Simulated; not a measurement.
# Ga: response to strain

Aim: deform Ga (zz strain of +2 %) and compute stress, forces and field gradients with LAPW, PAW and all-electron datasets made for the crystal.

Computed with an electronic-structure code (DFT PBEsol, scalar-relativistic, unless a step's input says otherwise).

## (1) The system as given

The structure is monoclinic, space group C2/c (No. 15). Conventional cell: a = 2.766 Å, b = 8.053 Å, c = 3.332 Å, α = 90.00°, β = 92.02°, γ = 90.00°. Around Ga (site symmetry 2) lie 8 Ga at 2.69 to 2.92 Å.

As a file:

```
Ga
1.0
     1.38300   -4.02650    0.00000
     1.38300    4.02650    0.00000
    -0.11745    0.00000    3.32993
Ga
2
Cartesian
  1.3536 -2.9716 0.8325
  1.2949 2.9716 2.4974
```

Atoms are numbered in the order of the input: Ga1, Ga2.

## (2) The deformed structure

Space group C2/c before, C2/c after.

## (3) All-electron LAPW

The input, input.yaml:

```yaml
crystal:
  lattice:
    - [1.383, -4.0265, 0.0]
    - [1.383, 4.0265, 0.0]
    - [-0.11745, 0.0, 3.3965286]
  atoms:
    - { symbol: Ga, position: [0.869, 0.131, 0.25] }
    - { symbol: Ga, position: [0.131, 0.869, 0.75] }
kpoints:
  mp_grid: { grid: [14, 14, 11] }
  band_path:
    path:
      - [0.0, 0.0, 0.0]
      - [-0.5, 0.5, 0.0]
      - [-0.5, 0.5, 0.5]
      - [0.0, 0.0, 0.5]
      - [0.0, 0.0, 0.0]
      - [-0.5, 0.0, 0.5]
      - [0.0, 0.0, 0.0]
      - [-0.5, 0.0, 0.0]
    npoints: 5
scf:
  occupations: { method: fermi_dirac, width: 0.03 }
hamiltonian:
  xc: pbesol
  pseudopotentials: { kind: all_electron, lapw: { basis_error: 0.0005 } }
output:
  forces: true
  stress: true
  eigenvalues: true
```

On the command line:

```bash
dft run input.yaml --threads 1 --pin off --max-ram 3072MiB --backend cpu --events-out ev --progress --plain --runs-dir out
```

Standard output, shortened:

```text
LAPW: plane waves up to 8.441 Å⁻¹, error target 5.0e-4 eV per atom; small_component_spin mean_spin; Ga in spheres of 1.355 Å, 21 of its electrons in bands, Dirac shells []
[...]
Pseudopotentials: kind: all_electron
Pseudopotential: Ga, LAPW, valence charge 21, Koelling and Harmon's equation, gaussian nucleus
Functional definition: PBEsol
[...]
Crystal: 2 atoms, lattice volume = 37.828 Å³
Basis set: ecut = 271.4799384396046 eV, 381 PW (Γ), FFT grids on a1+a2, a2, a3, exchange–correlation at level 2
Bands: 26, of which v1, the nominal top of the filled ones, is band 21 counted from 1 (20 counted from 0)
Symmetry: 4 space group operations
Space group: C2/c (ITA 15), of the structure as read, at distance tolerance 3.4e-5 Å
k-points: 582 of 2156
[...]
SCF iter   1: F=—  HF=-105720.126805 eV  |F-HF|=—  |Δ(HF+E_count)|=         —  Δρ=1.21e-2  dr2=3.41e-2  ethr=8.10e-5  ⟨swp⟩=3.0  Hψ=102150  notcnv=0
[...]
SCF iter   7: F=-105720.048692 eV  HF=-105720.048692 eV  |F-HF|=2.13e-8  |Δ(HF+E_count)|=   2.15e-7  Δρ=1.38e-5  dr2=9.20e-8  ethr=6.63e-9  ⟨swp⟩=2.0  Hψ=42551  notcnv=0
[...]
NSCF: frozen V_eff on 36 k-points
SCF converged after 7 iterations
Free energy (F): -105720.048692 eV
[...]
E sigma→0 (E₀):  -105720.047698 eV
Entropy (-TS):   -0.001989 eV (-0.995 meV/atom)
Fermi energy:    11.523558 eV
[...]
--- Forces (eV/Å), atoms counted from 1 ---
  atom   1  Ga     0.00000000     0.14867021     0.00000000
  atom   2  Ga     0.00000000    -0.14867021     0.00000000
[...]
--- Stress (GPa, compression-positive) ---
       -2.571924       0.000000       0.096207
        0.000000      -2.283241       0.000000
        0.096207       0.000000      -3.505055
  P = ⅓ Tr σ = -2.7867 GPa (-27.867 kbar)
--- Band table (eV; the first three rows and the last of 582) ---
  k-point 0: bands = ["-131.8492", "-131.8485", "-82.7641", "-82.7598", "-82.7444", "-82.7436", "-82.7432", "-82.7377", "-3.5554", "-3.5408", "-3.5153", "-3.4895", "-3.2175", "-3.2152", "-3.1889", "-3.1861", "-3.1695", "-3.0436", "0.4397", "9.5892", "9.8840", "12.8284", "16.6408", [...]
[...]
```

Wall time 1.7 min (1 thread of Arm Neoverse V2, shared host); peak memory 1.4 GiB.

In short: pressure -2.79 GPa; no gap; largest force 0.149 eV/Å.

## (4) Frozen-core PAW

The input, input.yaml:

```yaml
crystal:
  lattice:
    - [1.383, -4.0265, 0.0]
    - [1.383, 4.0265, 0.0]
    - [-0.11745, 0.0, 3.3965286]
  atoms:
    - { symbol: Ga, position: [0.869, 0.131, 0.25] }
    - { symbol: Ga, position: [0.131, 0.869, 0.75] }
kpoints:
  mp_grid: { grid: [14, 14, 11] }
scf:
  occupations: { method: fermi_dirac, width: 0.03 }
hamiltonian:
  xc: pbesol
  pseudopotentials: { kind: paw }
output:
  forces: true
  stress: true
  eigenvalues: true
  efg: { contact_densities: true }
```

On the command line:

```bash
dft run input.yaml --threads 1 --pin off --max-ram 3072MiB --backend cpu --events-out ev --progress --plain --runs-dir out
```

Standard output, shortened:

```text
[...]
Pseudopotentials: kind: paw
Pseudopotential: Ga, paw, valence charge 13, recommended cutoff 420 eV (normal)
[... 1 set-up line as earlier in the session ...]
[...]
Crystal: 2 atoms, lattice volume = 37.828 Å³
Basis set: ecut = 420 eV, 741 PW (Γ), exchange–correlation on 60×60×48 points (8 copies of the dense FFT grid, shifted against one another)
Bands: 17, of which v1, the nominal top of the filled ones, is band 13 counted from 1 (12 counted from 0)
[... 2 set-up lines as earlier in the session ...]
k-points: 582 of 2156
[...]
SCF iter   1: F=—  HF=-7486.361832 eV  |F-HF|=—  |Δ(HF+E_count)|=         —  Δρ=2.02e-3  dr2=1.46e-3  ethr=1.77e-3  ⟨swp⟩=5.9  Hψ=47643  notcnv=0
[...]
  atom   1  Ga     0.00000000     0.14908036     0.00000000
  atom   2  Ga     0.00000000    -0.14908036     0.00000000
[...]
--- Stress (GPa, compression-positive) ---
       -2.601185       0.000000       0.095516
        0.000000      -2.310235       0.000000
        0.095516       0.000000      -3.533078
  P = ⅓ Tr σ = -2.8148 GPa (-28.148 kbar)
--- PAW observables at the nuclei: V_zz in 10²¹ V/m², potentials from the cell's mean, atoms counted from 1 ---
  atom   1  Ga V_zz =    +2.704725   η = 0.3611   by run symmetry: allowed
            electrostatic potential = -4132.786385 V   contact ρ = 187070.029250 e/Å³
  atom   2  Ga V_zz =    +2.704725   η = 0.3611   by run symmetry: allowed
            electrostatic potential = -4132.786385 V   contact ρ = 187070.029250 e/Å³
--- Band table (eV; the first three rows and the last of 582) ---
  k-point 0: bands = ["-5.6175", "-5.6032", "-5.5773", "-5.5509", "-5.2800", "-5.2769", "-5.2506", "-5.2487", "-5.2317", "-5.1061", "-1.6138", "7.5349", "7.8287", "10.7731", "14.5862", "19.2640", "19.3139"]
[...]
```

Wall time 19 s (1 thread of Arm Neoverse V2, shared host); peak memory 0.57 GiB.

This run gives: pressure -2.81 GPa; no gap; largest force 0.149 eV/Å; Vzz Ga1 2.70 (η = 0.36) (10²¹ V/m²).

## (5) All-electron PAW on datasets made for the crystal

Edit input.yaml of step 4 so:

```diff
@@ -14,3 +14,3 @@
   xc: pbesol
-  pseudopotentials: { kind: paw }
+  pseudopotentials: { kind: all_electron, datasets: crystal }
 output:
```

On the command line:

```bash
dft run input.yaml --threads 1 --pin off --max-ram 3072MiB --backend cpu --events-out ev --progress --plain --runs-dir out
```

Standard output, shortened:

```text
[...]
[... 1 set-up line as earlier in the session ...]
Pseudopotential: Ga, paw, valence charge 13, recommended cutoff 240 eV (normal), Koelling and Harmon's equation, gaussian nucleus
[... 1 set-up line as earlier in the session ...]
[...]
Crystal: 2 atoms, lattice volume = 37.828 Å³
Basis set: ecut = 240 eV, 325 PW (Γ), exchange–correlation on 48×48×36 points (8 copies of the dense FFT grid, shifted against one another)
Bands: 17, of which v1, the nominal top of the filled ones, is band 13 counted from 1 (12 counted from 0)
[... 2 set-up lines as earlier in the session ...]
k-points: 582 of 2156
[...]
SCF iter   1: F=—  HF=-105720.041943 eV  |F-HF|=—  |Δ(HF+E_count)|=         —  Δρ=1.98e-2  dr2=1.48e-1  ethr=5.94e-4  ⟨swp⟩=3.5  Hψ=50870  notcnv=0
[...]
--- Forces (eV/Å), atoms counted from 1 ---
  atom   1  Ga     0.00000000     0.14847784     0.00000000
  atom   2  Ga     0.00000000    -0.14847784     0.00000000
[...]
--- Stress (GPa, compression-positive) ---
       -2.572708       0.000000       0.096398
        0.000000      -2.283504       0.000000
        0.096398       0.000000      -3.505364
  P = ⅓ Tr σ = -2.7872 GPa (-27.872 kbar)
--- PAW observables at the nuclei: V_zz in 10²¹ V/m², potentials from the cell's mean, atoms counted from 1 ---
  atom   1  Ga V_zz =    +2.728441   η = 0.3562   by run symmetry: allowed
            electrostatic potential = -4131.158026 V   contact ρ = 187138.036636 e/Å³
  atom   2  Ga V_zz =    +2.728441   η = 0.3562   by run symmetry: allowed
            electrostatic potential = -4131.158026 V   contact ρ = 187138.036636 e/Å³
--- Band table (eV; the first three rows and the last of 582) ---
  k-point 0: bands = ["-3.5553", "-3.5405", "-3.5154", "-3.4899", "-3.2172", "-3.2156", "-3.1893", "-3.1859", "-3.1694", "-3.0434", "0.4398", "9.5892", "9.8840", "12.8285", "16.6409", "21.3260"]
[...]
```

Run time: 48 s. Hardware: 1 thread of Arm Neoverse V2, shared host; peak memory 0.91 GiB.

In short: pressure -2.79 GPa; no gap; largest force 0.148 eV/Å; Vzz Ga1 2.73 (η = 0.36) (10²¹ V/m²).

## (6) Stress and forces compared

Stress (GPa, compression positive):

| method | xx | yy | zz | yz | xz | xy |
| --- | --- | --- | --- | --- | --- | --- |
| LAPW | -2.57 | -2.28 | -3.51 | 0.00 | 0.10 | 0.00 |
| PAW | -2.60 | -2.31 | -3.53 | 0.00 | 0.10 | 0.00 |
| crystal datasets | -2.57 | -2.28 | -3.51 | 0.00 | 0.10 | 0.00 |

Forces (eV/Å):

| atom | LAPW x | LAPW y | LAPW z | PAW x | PAW y | PAW z | crystal datasets x | crystal datasets y | crystal datasets z |
| --- | --- | --- | --- | --- | --- | --- | --- | --- | --- |
| Ga1 | 0.000 | 0.149 | 0.000 | 0.000 | 0.149 | 0.000 | 0.000 | 0.148 | 0.000 |
| Ga2 | 0.000 | -0.149 | 0.000 | 0.000 | -0.149 | 0.000 | 0.000 | -0.148 | 0.000 |

```
          method  pressure (GPa)  largest force (eV/Å)  Vzz Ga1 (10²¹ V/m²)  SCF cycles, all passes
            LAPW           -2.79                 0.149                    –                       7
             PAW           -2.81                 0.149                 2.70                       7
crystal datasets           -2.79                 0.148                 2.73                       8
```

## (7) Outcome

| quantity | value |
| --- | --- |
| pressure | LAPW -2.79, PAW -2.81, crystal datasets -2.79 GPa |
| largest shear or deviatoric stress (LAPW) | 0.72 GPa |

**Reading.** The largest part of the stress beyond the pressure is 0.72 GPa in size, in the zz component; the atoms are carried along and not relaxed. No run of the undeformed cell stands beside it, so the pressure holds what the given cell had before the change. PAW: stress within 0.03 GPa of LAPW, forces within 1 meV/Å. Crystal datasets: stress within 0.01 GPa of LAPW, forces within 1 meV/Å.
